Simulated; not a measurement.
**GaN: a line through an energy map**

One line of a two-coordinate grid on GaN (P6_3mc, No. 186; 8 atoms in the cell): amplitude of mode 13 (538 cm⁻¹) is varied, at amplitude of mode 11 (318 cm⁻¹) = −0.057 Å.

The COD entry's cell or inner coordinates are ideal or old and differ from later refinements, so a difference from it is no clean test against experiment.

Computed with an electronic-structure code (DFT LDA, scalar-relativistic, plane waves, PAW, unless a step's input says otherwise).

### Step 1. The structure to begin with

The structure is hexagonal, space group P6_3mc (No. 186). Conventional cell: a = 3.152 Å, b = 3.152 Å, c = 5.138 Å, α = 90.00°, β = 90.00°, γ = 120.00°. Ga (site symmetry 3m) is surrounded by 4 N at 1.93 Å. N (site symmetry 3m) is surrounded by 4 Ga at 1.93 Å.

As a file:

```
Ga N
1.0
     3.15158    0.00000    0.00000
    -1.57579    2.72935    0.00000
     0.00000    0.00000    5.13825
Ga N
2 2
Direct
  0.33333 0.66667 0.99930
  0.66667 0.33333 0.49930
  0.33333 0.66667 0.37570
  0.66667 0.33333 0.87570
```

This cell was relaxed beforehand with the same method: volume 11.05 Å³/atom, gap on the mesh 2.14 eV.

### Step 2. The scan

The energy is mapped over two normal modes frozen in (zone-centre modes of the cell shown, which folds in the wave vector (0, 1/2, 0) of the primitive cell).

- amplitude of mode 11 (318 cm⁻¹), largest displacement: 9 values from −0.076 to 0.076 Å
- amplitude of mode 13 (538 cm⁻¹), largest displacement: 9 values from −0.091 to 0.091 Å

Nothing else is relaxed (the cell and all other modes fixed). Energies count from the relaxed high-symmetry cell. Points are written as (first, second).

The modes come from a phonon run on the reference cell, made beforehand.

Displacement patterns for an amplitude of 1 (Å):

```
atom     x1      y1      z1     x2      y2      z2
 Ga1  0.000   0.937   0.349  0.000   0.000  -0.201
 Ga2  0.000  -0.937  -0.349  0.000   0.000  -0.201
 Ga3  0.000   0.937  -0.349  0.000   0.000  -0.201
 Ga4  0.000  -0.937   0.349  0.000   0.000  -0.201
  N5  0.000   0.136  -0.162  0.000   0.001   1.000
  N6  0.000  -0.136   0.162  0.000   0.001   1.000
  N7  0.000   0.136   0.162  0.000  -0.001   1.000
  N8  0.000  -0.136  -0.162  0.000  -0.001   1.000
```

### Step 3. The run at (−0.057 Å, −0.091 Å)

input.yaml reads:

```yaml
crystal:
  lattice:
    - [-3.1515767111, 0.0, 0.0]
    - [0.0, 0.0, -5.1382481593]
    - [0.0, -5.4586909876, 0.0]
  atoms:
    - { symbol: Ga, position: [0.5, 0.0010150958, 0.1764551864] }
    - { symbol: Ga, position: [0.0, -0.0067284123, 0.6568843366] }
    - { symbol: Ga, position: [0.0, 0.4932715877, 0.3431156634] }
    - { symbol: Ga, position: [0.5, 0.5010150958, 0.8235448136] }
    - { symbol: "N", position: [0.5, 0.6402123685, 0.1681014125] }
    - { symbol: "N", position: [0.0, 0.6438057352, 0.6652699862] }
    - { symbol: "N", position: [0.0, 0.1438057352, 0.3347300138] }
    - { symbol: "N", position: [0.5, 0.1402123685, 0.8318985875] }
basis:
  ecutwfc: 520.0
kpoints:
  mp_grid: { grid: [8, 6, 6] }
hamiltonian:
  xc: lda
  pseudopotentials: { kind: paw, paw: { folder: soft_1 } }
scf:
  occupations: { method: gaussian, width: 0.05 }
output:
  forces: true
  stress: true
  eigenvalues: true
```

On the command line:

```console
$ dft run input.yaml --threads 4 --pin off --max-ram 8192MiB --backend cpu --events-out ev --progress --plain --runs-dir out
```

What it wrote, shortened:

```text
Warning: <dir> the record states the generating functional pbe (its physics header spells it `PBE`), which answers neither for hamiltonian.xc's functional nor for the lda family's — results may be inconsistent (PPs are generated against a specific XC)
[...]
Warning: RAYON_NUM_THREADS=4 ignored (pool sized by the plan → 4); use --threads N
[...]
Pseudopotentials: kind: paw
Pseudopotential: Ga, paw, valence charge 13, recommended cutoff 420 eV (normal), <dir>
Pseudopotential: N, paw, valence charge 5, recommended cutoff 420 eV (normal), <dir>
Functional definition: SPW92
[...]
Crystal: 8 atoms, lattice volume = 88.396 Å³
Basis set: ecut = 520 eV, 2353 PW (Γ)
Bands: 44, of which v1, the nominal top of the filled ones, is band 36 counted from 1 (35 counted from 0)
Symmetry: 4 space group operations
Space group: Pmc21 (ITA 26), of the structure as read, at distance tolerance 4.5e-5 Å
k-points: 80 of 288 (time reversal used)
[...]
SCF iter   1: F=—  HF=-16330.566722 eV  |F-HF|=—  |Δ(HF+E_count)|=         —  Δρ=1.08e-1  dr2=9.18e0  ethr=3.10e-3  ⟨swp⟩=5.2  Hψ=12012  notcnv=0  defer=1
[...]
SCF iter   9: F=-16327.889806 eV  HF=-16327.889806 eV  |F-HF|=1.29e-10  |Δ(HF+E_count)|=   1.48e-6  Δρ=8.56e-6  dr2=5.97e-8  ethr=1.39e-10  ⟨swp⟩=9.2  Hψ=17952  notcnv=0
[...]
SCF converged after 9 iterations
Free energy (F): -16327.889806 eV
[...]
E sigma→0 (E₀):  -16327.889806 eV
Fermi energy:    10.948271 eV
[...]
--- Forces (eV/Å), atoms counted from 1 ---
  atom   1  Ga     0.00000000     1.15893473    -1.03693941
  atom   2  Ga     0.00000000    -1.19913607    -2.57845383
  atom   3  Ga    -0.00000000     1.19913607    -2.57845383
  atom   4  Ga     0.00000000    -1.15893473    -1.03693941
  atom   5  N      0.00000000    -0.05440307     1.47156070
  atom   6  N      0.00000000    -0.06200592     2.14380831
  atom   7  N      0.00000000     0.06200592     2.14380831
  atom   8  N      0.00000000     0.05440307     1.47156070
[...]
--- Stress (GPa, compression-positive) ---
       -3.690513       0.000000       0.000000
        0.000000      -3.752687       0.000000
        0.000000       0.000000      13.115221
  P = ⅓ Tr σ = 1.8907 GPa (18.907 kbar)
--- Band table (eV; the first three rows and the last of 80) ---
[...]
```

Run time: 22 s. Hardware: 4 threads of Arm Neoverse N1, shared host; peak memory 0.57 GiB.

That is 0.524 eV from the zero.

### Step 4. Point (−0.057 Å, −0.068 Å)

input.yaml reads:

```yaml
crystal:
  lattice:
    - [-3.1515767111, 0.0, 0.0]
    - [0.0, 0.0, -5.1382481593]
    - [0.0, -5.4586909876, 0.0]
  atoms:
    - { symbol: Ga, position: [0.5, 0.0019065285, 0.176454411] }
    - { symbol: Ga, position: [0.0, -0.0058369796, 0.6568835612] }
    - { symbol: Ga, position: [0.0, 0.4941630204, 0.3431164388] }
    - { symbol: Ga, position: [0.5, 0.5019065285, 0.823545589] }
    - { symbol: "N", position: [0.5, 0.6357750613, 0.1680966438] }
    - { symbol: "N", position: [0.0, 0.6393684281, 0.6652652176] }
    - { symbol: "N", position: [0.0, 0.1393684281, 0.3347347824] }
    - { symbol: "N", position: [0.5, 0.1357750613, 0.8319033562] }
basis:
  ecutwfc: 520.0
kpoints:
  mp_grid: { grid: [8, 6, 6] }
hamiltonian:
  xc: lda
  pseudopotentials: { kind: paw, paw: { folder: soft_1 } }
scf:
  occupations: { method: gaussian, width: 0.05 }
output:
  forces: true
  stress: true
  eigenvalues: true
```

On the command line:

```console
$ dft run input.yaml --threads 4 --pin off --max-ram 8192MiB --backend cpu --events-out ev --progress --plain --runs-dir out
```

What it wrote, shortened:

```text
Warning: <dir> the record states the generating functional pbe (its physics header spells it `PBE`), which answers neither for hamiltonian.xc's functional nor for the lda family's — results may be inconsistent (PPs are generated against a specific XC)
[...]
Warning: RAYON_NUM_THREADS=4 ignored (pool sized by the plan → 4); use --threads N
[...]
[... 4 set-up lines as earlier in the session ...]
[...]
Crystal: 8 atoms, lattice volume = 88.396 Å³
Basis set: ecut = 520 eV, 2353 PW (Γ)
Bands: 44, of which v1, the nominal top of the filled ones, is band 36 counted from 1 (35 counted from 0)
[... 2 set-up lines as earlier in the session ...]
k-points: 80 of 288 (time reversal used)
[...]
SCF iter   1: F=—  HF=-16330.707476 eV  |F-HF|=—  |Δ(HF+E_count)|=         —  Δρ=1.08e-1  dr2=9.09e0  ethr=3.10e-3  ⟨swp⟩=5.2  Hψ=11985  notcnv=0  defer=2
[...]
SCF iter   9: F=-16328.056846 eV  HF=-16328.056846 eV  |F-HF|=1.09e-10  |Δ(HF+E_count)|=   1.49e-6  Δρ=8.39e-6  dr2=5.80e-8  ethr=1.39e-10  ⟨swp⟩=9.2  Hψ=18005  notcnv=0
[...]
SCF converged after 9 iterations
Free energy (F): -16328.056846 eV
[...]
E sigma→0 (E₀):  -16328.056846 eV
Fermi energy:    10.936694 eV
[...]
--- Forces (eV/Å), atoms counted from 1 ---
  atom   1  Ga     0.00000000     1.20538746    -0.56011379
  atom   2  Ga     0.00000000    -1.25827374    -1.94899036
  atom   3  Ga     0.00000000     1.25827374    -1.94899036
  atom   4  Ga     0.00000000    -1.20538746    -0.56011379
  atom   5  N      0.00000000    -0.05040832     1.00527602
  atom   6  N      0.00000000    -0.06982558     1.50381751
  atom   7  N      0.00000000     0.06982558     1.50381751
  atom   8  N      0.00000000     0.05040832     1.00527602
[...]
--- Stress (GPa, compression-positive) ---
       -2.688525       0.000000       0.000000
        0.000000      -2.729282       0.000000
        0.000000       0.000000       9.058911
  P = ⅓ Tr σ = 1.2137 GPa (12.137 kbar)
--- Band table (eV; the first three rows and the last of 80) ---
[...]
```

Wall time 22 s (4 threads of Arm Neoverse N1, shared host); peak memory 0.57 GiB.

Energy on the map's scale: 0.357 eV.

### Step 5. Point (−0.057 Å, −0.045 Å)

input.yaml reads:

```yaml
crystal:
  lattice:
    - [-3.1515767111, 0.0, 0.0]
    - [0.0, 0.0, -5.1382481593]
    - [0.0, -5.4586909876, 0.0]
  atoms:
    - { symbol: Ga, position: [0.5, 0.0027940514, 0.176453639] }
    - { symbol: Ga, position: [0.0, -0.0049494567, 0.6568827892] }
    - { symbol: Ga, position: [0.0, 0.4950505433, 0.3431172108] }
    - { symbol: Ga, position: [0.5, 0.5027940514, 0.823546361] }
    - { symbol: "N", position: [0.5, 0.6313572161, 0.1680918961] }
    - { symbol: "N", position: [0.0, 0.6349505828, 0.6652604699] }
    - { symbol: "N", position: [0.0, 0.1349505828, 0.3347395301] }
    - { symbol: "N", position: [0.5, 0.1313572161, 0.8319081039] }
basis:
  ecutwfc: 520.0
kpoints:
  mp_grid: { grid: [8, 6, 6] }
hamiltonian:
  xc: lda
  pseudopotentials: { kind: paw, paw: { folder: soft_1 } }
scf:
  occupations: { method: gaussian, width: 0.05 }
output:
  forces: true
  stress: true
  eigenvalues: true
```

On the command line:

```console
$ dft run input.yaml --threads 4 --pin off --max-ram 8192MiB --backend cpu --events-out ev --progress --plain --runs-dir out
```

What it wrote, shortened:

```text
[...]
SCF converged after 9 iterations
Free energy (F): -16328.166665 eV
[...]
E sigma→0 (E₀):  -16328.166665 eV
Fermi energy:    10.925104 eV
[...]
--- Forces (eV/Å), atoms counted from 1 ---
  atom   1  Ga     0.00000000     1.25071293    -0.14395486
  atom   2  Ga     0.00000000    -1.31618878    -1.39696249
  atom   3  Ga    -0.00000000     1.31618878    -1.39696249
  atom   4  Ga     0.00000000    -1.25071293    -0.14395486
  atom   5  N      0.00000000    -0.04409904     0.59793005
  atom   6  N      0.00000000    -0.08116708     0.94298896
  atom   7  N      0.00000000     0.08116708     0.94298896
  atom   8  N      0.00000000     0.04409904     0.59793005
[...]
--- Stress (GPa, compression-positive) ---
       -1.644873       0.000000       0.000000
        0.000000      -1.660160       0.000000
        0.000000       0.000000       5.652529
  P = ⅓ Tr σ = 0.7825 GPa (7.825 kbar)
--- Band table (eV; the first three rows and the last of 80) ---
[...]
```

Run time: 21 s. Hardware: 4 threads of Arm Neoverse N1, shared host; peak memory 0.57 GiB.

On the map this point reads 0.247 eV.

### Step 6. Grid point (−0.057 Å, −0.023 Å)

input.yaml reads:

```yaml
crystal:
  lattice:
    - [-3.1515767111, 0.0, 0.0]
    - [0.0, 0.0, -5.1382481593]
    - [0.0, -5.4586909876, 0.0]
  atoms:
    - { symbol: Ga, position: [0.5, 0.0036854841, 0.1764528636] }
    - { symbol: Ga, position: [0.0, -0.004058024, 0.6568820138] }
    - { symbol: Ga, position: [0.0, 0.495941976, 0.3431179862] }
    - { symbol: Ga, position: [0.5, 0.5036854841, 0.8235471364] }
    - { symbol: "N", position: [0.5, 0.626919909, 0.1680871275] }
    - { symbol: "N", position: [0.0, 0.6305132757, 0.6652557013] }
    - { symbol: "N", position: [0.0, 0.1305132757, 0.3347442987] }
    - { symbol: "N", position: [0.5, 0.126919909, 0.8319128725] }
basis:
  ecutwfc: 520.0
kpoints:
  mp_grid: { grid: [8, 6, 6] }
hamiltonian:
  xc: lda
  pseudopotentials: { kind: paw, paw: { folder: soft_1 } }
scf:
  occupations: { method: gaussian, width: 0.05 }
output:
  forces: true
  stress: true
  eigenvalues: true
```

On the command line:

```console
$ dft run input.yaml --threads 4 --pin off --max-ram 8192MiB --backend cpu --events-out ev --progress --plain --runs-dir out
```

What it wrote, shortened:

```text
Warning: <dir> the record states the generating functional pbe (its physics header spells it `PBE`), which answers neither for hamiltonian.xc's functional nor for the lda family's — results may be inconsistent (PPs are generated against a specific XC)
[...]
Warning: RAYON_NUM_THREADS=4 ignored (pool sized by the plan → 4); use --threads N
[...]
[... 4 set-up lines as earlier in the session ...]
[...]
Crystal: 8 atoms, lattice volume = 88.396 Å³
Basis set: ecut = 520 eV, 2353 PW (Γ)
Bands: 44, of which v1, the nominal top of the filled ones, is band 36 counted from 1 (35 counted from 0)
[... 2 set-up lines as earlier in the session ...]
k-points: 80 of 288 (time reversal used)
[...]
SCF iter   1: F=—  HF=-16330.853349 eV  |F-HF|=—  |Δ(HF+E_count)|=         —  Δρ=1.08e-1  dr2=9.00e0  ethr=3.10e-3  ⟨swp⟩=5.3  Hψ=11963  notcnv=0  defer=1
[...]
SCF iter   9: F=-16328.227221 eV  HF=-16328.227221 eV  |F-HF|=4.15e-10  |Δ(HF+E_count)|=   1.46e-6  Δρ=8.20e-6  dr2=5.47e-8  ethr=1.39e-10  ⟨swp⟩=9.3  Hψ=18107  notcnv=0
[...]
SCF converged after 9 iterations
Free energy (F): -16328.227221 eV
[...]
E sigma→0 (E₀):  -16328.227221 eV
Fermi energy:    10.913597 eV
[...]
--- Forces (eV/Å), atoms counted from 1 ---
  atom   1  Ga     0.00000000     1.29539730     0.22021703
  atom   2  Ga     0.00000000    -1.37356291    -0.91070169
  atom   3  Ga     0.00000000     1.37356291    -0.91070169
  atom   4  Ga     0.00000000    -1.29539730     0.22021703
  atom   5  N      0.00000000    -0.03566217     0.24077783
  atom   6  N     -0.00000000    -0.09581254     0.44971961
  atom   7  N      0.00000000     0.09581254     0.44971961
  atom   8  N      0.00000000     0.03566217     0.24077783
[...]
--- Stress (GPa, compression-positive) ---
       -0.557767       0.000000       0.000000
        0.000000      -0.543236       0.000000
        0.000000       0.000000       2.795165
  P = ⅓ Tr σ = 0.5647 GPa (5.647 kbar)
--- Band table (eV; the first three rows and the last of 80) ---
[...]
```

Run time: 22 s. Hardware: 4 threads of Arm Neoverse N1, shared host; peak memory 0.57 GiB.

Energy on the map's scale: 0.187 eV.

### Step 7. The run at (−0.057 Å, 0.000 Å)

input.yaml reads:

```yaml
crystal:
  lattice:
    - [-3.1515767111, 0.0, 0.0]
    - [0.0, 0.0, -5.1382481593]
    - [0.0, -5.4586909876, 0.0]
  atoms:
    - { symbol: Ga, position: [0.5, 0.0045730069, 0.1764520916] }
    - { symbol: Ga, position: [0.0, -0.0031705011, 0.6568812418] }
    - { symbol: Ga, position: [0.0, 0.4968294989, 0.3431187582] }
    - { symbol: Ga, position: [0.5, 0.5045730069, 0.8235479084] }
    - { symbol: "N", position: [0.5, 0.6225020637, 0.1680823798] }
    - { symbol: "N", position: [0.0, 0.6260954305, 0.6652509536] }
    - { symbol: "N", position: [0.0, 0.1260954305, 0.3347490464] }
    - { symbol: "N", position: [0.5, 0.1225020637, 0.8319176202] }
basis:
  ecutwfc: 520.0
kpoints:
  mp_grid: { grid: [8, 6, 6] }
hamiltonian:
  xc: lda
  pseudopotentials: { kind: paw, paw: { folder: soft_1 } }
scf:
  occupations: { method: gaussian, width: 0.05 }
output:
  forces: true
  stress: true
  eigenvalues: true
```

On the command line:

```console
$ dft run input.yaml --threads 4 --pin off --max-ram 8192MiB --backend cpu --events-out ev --progress --plain --runs-dir out
```

What it wrote, shortened:

```text
[...]
SCF converged after 9 iterations
Free energy (F): -16328.244323 eV
[...]
E sigma→0 (E₀):  -16328.244323 eV
Fermi energy:    10.902475 eV
[...]
--- Forces (eV/Å), atoms counted from 1 ---
  atom   1  Ga     0.00000000     1.33908852     0.53356454
  atom   2  Ga     0.00000000    -1.43000516    -0.48842330
  atom   3  Ga     0.00000000     1.43000516    -0.48842330
  atom   4  Ga    -0.00000000    -1.33908852     0.53356454
  atom   5  N      0.00000000    -0.02540008    -0.06752422
  atom   6  N      0.00000000    -0.11333074     0.02240681
  atom   7  N      0.00000000     0.11333074     0.02240681
  atom   8  N      0.00000000     0.02540008    -0.06752422
[...]
--- Stress (GPa, compression-positive) ---
        0.555450       0.000000       0.000000
        0.000000       0.603935       0.000000
        0.000000       0.000000       0.447711
  P = ⅓ Tr σ = 0.5357 GPa (5.357 kbar)
--- Band table (eV; the first three rows and the last of 80) ---
[...]
```

Run time: 23 s. Hardware: 4 threads of Arm Neoverse N1, shared host; peak memory 0.57 GiB.

That is 0.170 eV from the zero.

### Step 8. Grid point (−0.057 Å, 0.023 Å)

input.yaml reads:

```yaml
crystal:
  lattice:
    - [-3.1515767111, 0.0, 0.0]
    - [0.0, 0.0, -5.1382481593]
    - [0.0, -5.4586909876, 0.0]
  atoms:
    - { symbol: Ga, position: [0.5, 0.0054605298, 0.1764513196] }
    - { symbol: Ga, position: [0.0, -0.0022829783, 0.6568804698] }
    - { symbol: Ga, position: [0.0, 0.4977170217, 0.3431195302] }
    - { symbol: Ga, position: [0.5, 0.5054605298, 0.8235486804] }
    - { symbol: "N", position: [0.5, 0.6180842185, 0.1680776321] }
    - { symbol: "N", position: [0.0, 0.6216775852, 0.6652462059] }
    - { symbol: "N", position: [0.0, 0.1216775852, 0.3347537941] }
    - { symbol: "N", position: [0.5, 0.1180842185, 0.8319223679] }
basis:
  ecutwfc: 520.0
kpoints:
  mp_grid: { grid: [8, 6, 6] }
hamiltonian:
  xc: lda
  pseudopotentials: { kind: paw, paw: { folder: soft_1 } }
scf:
  occupations: { method: gaussian, width: 0.05 }
output:
  forces: true
  stress: true
  eigenvalues: true
```

On the command line:

```console
$ dft run input.yaml --threads 4 --pin off --max-ram 8192MiB --backend cpu --events-out ev --progress --plain --runs-dir out
```

What it wrote, shortened:

```text
[...]
SCF converged after 9 iterations
Free energy (F): -16328.224130 eV
[...]
E sigma→0 (E₀):  -16328.224130 eV
Fermi energy:    10.892250 eV
[...]
--- Forces (eV/Å), atoms counted from 1 ---
  atom   1  Ga     0.00000000     1.38198949     0.80158521
  atom   2  Ga     0.00000000    -1.48583011    -0.12247751
  atom   3  Ga    -0.00000000     1.48583011    -0.12247751
  atom   4  Ga     0.00000000    -1.38198949     0.80158521
  atom   5  N      0.00000000    -0.01349114    -0.33255029
  atom   6  N     -0.00000000    -0.13349410    -0.34652504
  atom   7  N      0.00000000     0.13349410    -0.34652504
  atom   8  N      0.00000000     0.01349114    -0.33255029
[...]
--- Stress (GPa, compression-positive) ---
        1.691292       0.000000       0.000000
        0.000000       1.778014       0.000000
        0.000000       0.000000      -1.461334
  P = ⅓ Tr σ = 0.6693 GPa (6.693 kbar)
--- Band table (eV; the first three rows and the last of 80) ---
[...]
```

It took 21 s on 4 threads of Arm Neoverse N1, shared host; peak memory 0.57 GiB.

On the map this point reads 0.190 eV.

### Step 9. Point (−0.057 Å, 0.045 Å)

input.yaml reads:

```yaml
crystal:
  lattice:
    - [-3.1515767111, 0.0, 0.0]
    - [0.0, 0.0, -5.1382481593]
    - [0.0, -5.4586909876, 0.0]
  atoms:
    - { symbol: Ga, position: [0.5, 0.0063519625, 0.1764505442] }
    - { symbol: Ga, position: [0.0, -0.0013915456, 0.6568796944] }
    - { symbol: Ga, position: [0.0, 0.4986084544, 0.3431203056] }
    - { symbol: Ga, position: [0.5, 0.5063519625, 0.8235494558] }
    - { symbol: "N", position: [0.5, 0.6136469114, 0.1680728635] }
    - { symbol: "N", position: [0.0, 0.6172402781, 0.6652414373] }
    - { symbol: "N", position: [0.0, 0.1172402781, 0.3347585627] }
    - { symbol: "N", position: [0.5, 0.1136469114, 0.8319271365] }
basis:
  ecutwfc: 520.0
kpoints:
  mp_grid: { grid: [8, 6, 6] }
hamiltonian:
  xc: lda
  pseudopotentials: { kind: paw, paw: { folder: soft_1 } }
scf:
  occupations: { method: gaussian, width: 0.05 }
output:
  forces: true
  stress: true
  eigenvalues: true
```

On the command line:

```console
$ dft run input.yaml --threads 4 --pin off --max-ram 8192MiB --backend cpu --events-out ev --progress --plain --runs-dir out
```

What it wrote, shortened:

```text
Warning: <dir> the record states the generating functional pbe (its physics header spells it `PBE`), which answers neither for hamiltonian.xc's functional nor for the lda family's — results may be inconsistent (PPs are generated against a specific XC)
[...]
Warning: RAYON_NUM_THREADS=4 ignored (pool sized by the plan → 4); use --threads N
[...]
[... 4 set-up lines as earlier in the session ...]
[...]
Crystal: 8 atoms, lattice volume = 88.396 Å³
Basis set: ecut = 520 eV, 2353 PW (Γ)
Bands: 44, of which v1, the nominal top of the filled ones, is band 36 counted from 1 (35 counted from 0)
[... 2 set-up lines as earlier in the session ...]
k-points: 80 of 288 (time reversal used)
[...]
SCF iter   1: F=—  HF=-16330.818209 eV  |F-HF|=—  |Δ(HF+E_count)|=         —  Δρ=1.08e-1  dr2=9.06e0  ethr=3.10e-3  ⟨swp⟩=5.3  Hψ=11878  notcnv=0  defer=2
[...]
SCF iter   9: F=-16328.171664 eV  HF=-16328.171664 eV  |F-HF|=2.34e-9  |Δ(HF+E_count)|=   1.61e-6  Δρ=8.36e-6  dr2=5.66e-8  ethr=1.39e-10  ⟨swp⟩=9.2  Hψ=18096  notcnv=0
[...]
SCF converged after 9 iterations
Free energy (F): -16328.171664 eV
[...]
E sigma→0 (E₀):  -16328.171664 eV
Fermi energy:    10.921875 eV
[...]
--- Forces (eV/Å), atoms counted from 1 ---
  atom   1  Ga     0.00000000     1.42425700     1.02851539
  atom   2  Ga     0.00000000    -1.54129009     0.19318682
  atom   3  Ga    -0.00000000     1.54129009     0.19318682
  atom   4  Ga    -0.00000000    -1.42425700     1.02851539
  atom   5  N      0.00000000    -0.00007081    -0.55864043
  atom   6  N     -0.00000000    -0.15613734    -0.66302421
  atom   7  N      0.00000000     0.15613734    -0.66302421
  atom   8  N      0.00000000     0.00007081    -0.55864043
[...]
--- Stress (GPa, compression-positive) ---
        2.846389       0.000000       0.000000
        0.000000       2.975826       0.000000
        0.000000       0.000000      -2.989844
  P = ⅓ Tr σ = 0.9441 GPa (9.441 kbar)
--- Band table (eV; the first three rows and the last of 80) ---
[...]
```

Wall time 23 s (4 threads of Arm Neoverse N1, shared host); peak memory 0.57 GiB.

On the map this point reads 0.242 eV.

(Part 1 of 2 ends here.)
